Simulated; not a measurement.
**Pb: response to strain**

Aim: deform Pb (equal xy, yz and zx engineering shear strains of +2 %) and compute stress, forces and field gradients with LAPW, PAW and all-electron datasets made for the crystal.

Method: DFT PBEsol, scalar-relativistic.

### 1 The starting structure

The structure is hexagonal, space group P6_3/mmc (No. 194). Conventional cell: a = 3.480 Å, b = 3.480 Å, c = 5.590 Å, α = 90.00°, β = 90.00°, γ = 120.00°. Pb (site symmetry -6m2) has 12 Pb at 3.44 to 3.48 Å as nearest neighbours.

Coordinates:

```
CELL_PARAMETERS angstrom
3.48000 0.00000 0.00000
-1.74000 3.01377 0.00000
0.00000 0.00000 5.59000
ATOMIC_POSITIONS crystal
Pb 0.33333 0.66667 0.25000
Pb 0.66667 0.33333 0.75000
```

Atoms are numbered in the order of the input: Pb1, Pb2.

### 2 After the deformation

Space group P6_3/mmc before, P-1 after.

### 3 All-electron LAPW

Contents of input.yaml:

```yaml
crystal:
  lattice:
    - [3.4800006906, 0.0348000069, 0.0348000069]
    - [-1.7098626553, 2.9963689998, 0.0127376866]
    - [0.0559, 0.0559, 5.59]
  atoms:
    - { symbol: Pb, position: [0.3333333333, 0.6666666667, 0.25] }
    - { symbol: Pb, position: [0.6666666667, 0.3333333333, 0.75] }
kpoints:
  mp_grid: { grid: [12, 12, 7] }
  band_path:
    path:
      - [0.0, 0.0, 0.0]
      - [0.0, -0.5, 0.0]
      - [0.0, 0.0, 0.5]
      - [0.0, 0.0, 0.0]
      - [-0.5, 0.0, 0.0]
      - [-0.5, 0.5, -0.5]
      - [0.0, 0.0, 0.0]
      - [-0.5, 0.0, -0.5]
      - [-0.5, 0.5, 0.0]
    npoints: 5
scf:
  occupations: { method: fermi_dirac, width: 0.05 }
hamiltonian:
  xc: pbesol
  pseudopotentials: { kind: all_electron, lapw: { basis_error: 0.0005 } }
output:
  forces: true
  stress: true
  eigenvalues: true
```

Command:

```console
dft run input.yaml --threads 1 --pin off --max-ram 3072MiB --backend cpu --events-out ev --progress --plain --runs-dir out
```

The program printed (excerpt; [...] marks lines left out):

```text
LAPW: plane waves up to 6.849 Å⁻¹, error target 5.0e-4 eV per atom; small_component_spin mean_spin; Pb in spheres of 1.704 Å, 36 of its electrons in bands, Dirac shells []
[...]
Pseudopotentials: kind: all_electron
Pseudopotential: Pb, LAPW, valence charge 36, Koelling and Harmon's equation, gaussian nucleus
Functional definition: PBEsol
[...]
Crystal: 2 atoms, lattice volume = 58.610 Å³
Basis set: ecut = 178.71029129510453 eV, 313 PW (Γ), exchange–correlation at level 2
Bands: 44, of which v1, the nominal top of the filled ones, is band 36 counted from 1 (35 counted from 0)
Symmetry: 2 space group operations
Space group: P-1 (ITA 2), of the structure as read, at distance tolerance 3.9e-5 Å
k-points: 506 of 1008
[...]
SCF iter   1: F=—  HF=-1135830.316051 eV  |F-HF|=—  |Δ(HF+E_count)|=         —  Δρ=3.82e-3  dr2=6.73e-3  ethr=9.28e-6  ⟨swp⟩=3.8  Hψ=146707  notcnv=0
[...]
SCF iter   6: F=-1135830.284221 eV  HF=-1135830.284221 eV  |F-HF|=2.75e-8  |Δ(HF+E_count)|=   2.55e-6  Δρ=8.97e-6  dr2=3.61e-8  ethr=3.91e-9  ⟨swp⟩=2.0  Hψ=65401  notcnv=0
[...]
NSCF: frozen V_eff on 41 k-points
SCF converged after 6 iterations
Free energy (F): -1135830.284221 eV
[...]
E sigma→0 (E₀):  -1135830.278931 eV
Entropy (-TS):   -0.010579 eV (-5.289 meV/atom)
Fermi energy:    16.125987 eV
[...]
--- Forces (eV/Å), atoms counted from 1 ---
  atom   1  Pb    -0.00446108     0.00023761     0.00363221
  atom   2  Pb     0.00446108    -0.00023761    -0.00363221
[...]
--- Stress (GPa, compression-positive) ---
        0.817367      -0.209454      -0.282728
       -0.209454       0.865947      -0.287335
       -0.282728      -0.287335       1.216180
  P = ⅓ Tr σ = 0.9665 GPa (9.665 kbar)
--- Band table (eV; the first three rows and the last of 506) ---
[...]
```

It took 2.3 min on 1 thread of Arm Neoverse V2, shared host; peak memory 1.6 GiB.

In short: pressure 0.97 GPa; no gap; largest force 0.006 eV/Å.

### 4 PAW on the default files

Contents of input.yaml:

```yaml
crystal:
  lattice:
    - [3.4800006906, 0.0348000069, 0.0348000069]
    - [-1.7098626553, 2.9963689998, 0.0127376866]
    - [0.0559, 0.0559, 5.59]
  atoms:
    - { symbol: Pb, position: [0.3333333333, 0.6666666667, 0.25] }
    - { symbol: Pb, position: [0.6666666667, 0.3333333333, 0.75] }
kpoints:
  mp_grid: { grid: [12, 12, 7] }
scf:
  occupations: { method: fermi_dirac, width: 0.05 }
hamiltonian:
  xc: pbesol
  pseudopotentials: { kind: paw }
output:
  forces: true
  stress: true
  eigenvalues: true
  efg: { contact_densities: true }
```

Command:

```console
dft run input.yaml --threads 1 --pin off --max-ram 3072MiB --backend cpu --events-out ev --progress --plain --runs-dir out
```

The program printed (excerpt; [...] marks lines left out):

```text
Pb: output.efg is read without spin–orbit coupling, which moves field gradients at and beside such atoms by some per cent and up to a factor of two; PAW files take it under magnetization.noncollinear and magnetization.spin_orbit
[...]
Pseudopotentials: kind: paw
Pseudopotential: Pb, paw, valence charge 14, recommended cutoff 420 eV (normal)
Functional definition: PBEsol
[...]
Crystal: 2 atoms, lattice volume = 58.610 Å³
Basis set: ecut = 420 eV, 1127 PW (Γ), exchange–correlation on 48×48×80 points (8 copies of the dense FFT grid, shifted against one another)
Bands: 18, of which v1, the nominal top of the filled ones, is band 14 counted from 1 (13 counted from 0)
Symmetry: 2 space group operations
Space group: P-1 (ITA 2), of the structure as read, at distance tolerance 3.9e-5 Å
k-points: 506 of 1008
[...]
  atom   1  Pb    -0.00446496     0.00023155     0.00360333
  atom   2  Pb     0.00446496    -0.00023155    -0.00360333
[...]
--- Stress (GPa, compression-positive) ---
        0.807339      -0.209281      -0.282283
       -0.209281       0.855708      -0.286862
       -0.282283      -0.286862       1.213449
  P = ⅓ Tr σ = 0.9588 GPa (9.588 kbar)
--- PAW observables at the nuclei: V_zz in 10²¹ V/m², potentials from the cell's mean, atoms counted from 1 ---
  atom   1  Pb V_zz =    +2.723466   η = 0.8502   by run symmetry: allowed
            electrostatic potential = -17482.646278 V   contact ρ = 16511723.773033 e/Å³
  atom   2  Pb V_zz =    +2.723466   η = 0.8502   by run symmetry: allowed
            electrostatic potential = -17482.646278 V   contact ρ = 16511723.773033 e/Å³
--- Band table (eV; the first three rows and the last of 506) ---
  k-point 0: bands = ["-5.7810", "-5.7348", "-5.7252", "-5.6993", "-5.6930", "-5.6700", "-5.6474", "-5.6458", "-5.4530", "-5.4462", "-0.7041", "3.2901", "6.9446", "16.7220", "16.9818", "18.5908", "18.8932", "19.4391"]
[...]
```

Wall time 22 s (1 thread of Arm Neoverse V2, shared host); peak memory 0.68 GiB.

This run gives: pressure 0.96 GPa; no gap; largest force 0.006 eV/Å; Vzz Pb1 2.72 (η = 0.85) (10²¹ V/m²).

### 5 All-electron PAW on datasets made for the crystal

input.yaml: that of step 4 with these lines changed.

```diff
@@ -14,3 +14,3 @@
   xc: pbesol
-  pseudopotentials: { kind: paw }
+  pseudopotentials: { kind: all_electron, datasets: crystal }
 output:
```

Command:

```console
dft run input.yaml --threads 1 --pin off --max-ram 3072MiB --backend cpu --events-out ev --progress --plain --runs-dir out
```

The program printed (excerpt; [...] marks lines left out):

```text
[...]
band count auto-derived: 20 (N_el = 28.0; filled up to band 14; 18 by the electrons, moments and atoms)
Pb: output.efg is read without spin–orbit coupling, which moves field gradients at and beside such atoms by some per cent and up to a factor of two; PAW files take it under magnetization.noncollinear and magnetization.spin_orbit
[...]
Pseudopotentials: kind: all_electron
Pseudopotential: Pb, paw, valence charge 14, recommended cutoff 260 eV (normal), Koelling and Harmon's equation, gaussian nucleus
Functional definition: PBEsol
[...]
Crystal: 2 atoms, lattice volume = 58.610 Å³
Basis set: ecut = 260 eV, 563 PW (Γ), exchange–correlation on 40×40×60 points (8 copies of the dense FFT grid, shifted against one another)
Bands: 20, of which v1, the nominal top of the filled ones, is band 14 counted from 1 (13 counted from 0)
Symmetry: 2 space group operations
[...]
  atom   1  Pb    -0.00445689     0.00023770     0.00361925
  atom   2  Pb     0.00445689    -0.00023770    -0.00361925
[...]
--- Stress (GPa, compression-positive) ---
        0.817547      -0.209428      -0.282686
       -0.209428       0.866129      -0.287288
       -0.282686      -0.287288       1.216376
  P = ⅓ Tr σ = 0.9667 GPa (9.667 kbar)
--- PAW observables at the nuclei: V_zz in 10²¹ V/m², potentials from the cell's mean, atoms counted from 1 ---
  atom   1  Pb V_zz =    +2.752859   η = 0.8418   by run symmetry: allowed
            electrostatic potential = -17479.523568 V   contact ρ = 16500248.612742 e/Å³
  atom   2  Pb V_zz =    +2.752859   η = 0.8418   by run symmetry: allowed
            electrostatic potential = -17479.523568 V   contact ρ = 16500248.612742 e/Å³
--- Band table (eV; the first three rows and the last of 506) ---
  k-point 0: bands = ["-0.9224", "-0.8762", "-0.8666", "-0.8406", "-0.8344", "-0.8113", "-0.7888", "-0.7873", "-0.5944", "-0.5877", "4.1578", "8.1520", "11.8060", "21.5833", "21.8432", "23.4524", "23.7548", "24.3003"]
[...]
```

It took 54 s on 1 thread of Arm Neoverse V2, shared host; peak memory 1.3 GiB.

This run gives: pressure 0.97 GPa; no gap; largest force 0.006 eV/Å; Vzz Pb1 2.75 (η = 0.84) (10²¹ V/m²).

### 6 Stress and forces compared

Stress (GPa, compression positive):

```tsv
method	xx	yy	zz	yz	xz	xy
LAPW	0.82	0.87	1.22	-0.29	-0.28	-0.21
PAW	0.81	0.86	1.21	-0.29	-0.28	-0.21
crystal datasets	0.82	0.87	1.22	-0.29	-0.28	-0.21
```

Forces (eV/Å):

```tsv
atom	LAPW x	LAPW y	LAPW z	PAW x	PAW y	PAW z	crystal datasets x	crystal datasets y	crystal datasets z
Pb1	-0.004	0.000	0.004	-0.004	0.000	0.004	-0.004	0.000	0.004
Pb2	0.004	0.000	-0.004	0.004	0.000	-0.004	0.004	0.000	-0.004
```

| method | pressure (GPa) | largest force (eV/Å) | Vzz Pb1 (10²¹ V/m²) | SCF cycles, all passes |
| --- | --- | --- | --- | --- |
| LAPW | 0.97 | 0.006 | – | 6 |
| PAW | 0.96 | 0.006 | 2.72 | 7 |
| crystal datasets | 0.97 | 0.006 | 2.75 | 8 |

### 7 What came out

| quantity | value |
| --- | --- |
| pressure | LAPW 0.97, PAW 0.96, crystal datasets 0.97 GPa |
| largest shear or deviatoric stress (LAPW) | 0.29 GPa |

The largest part of the stress beyond the pressure is 0.29 GPa in size; the atoms are carried along and not relaxed. No run of the undeformed cell stands beside it, so the pressure holds what the given cell had before the change. PAW: stress within 0.01 GPa of LAPW. Crystal datasets: stress within 0.01 GPa of LAPW. Spin-orbit coupling is left out, though the cell holds Pb; in elements this heavy it can shift bands and gaps by tenths of an eV.
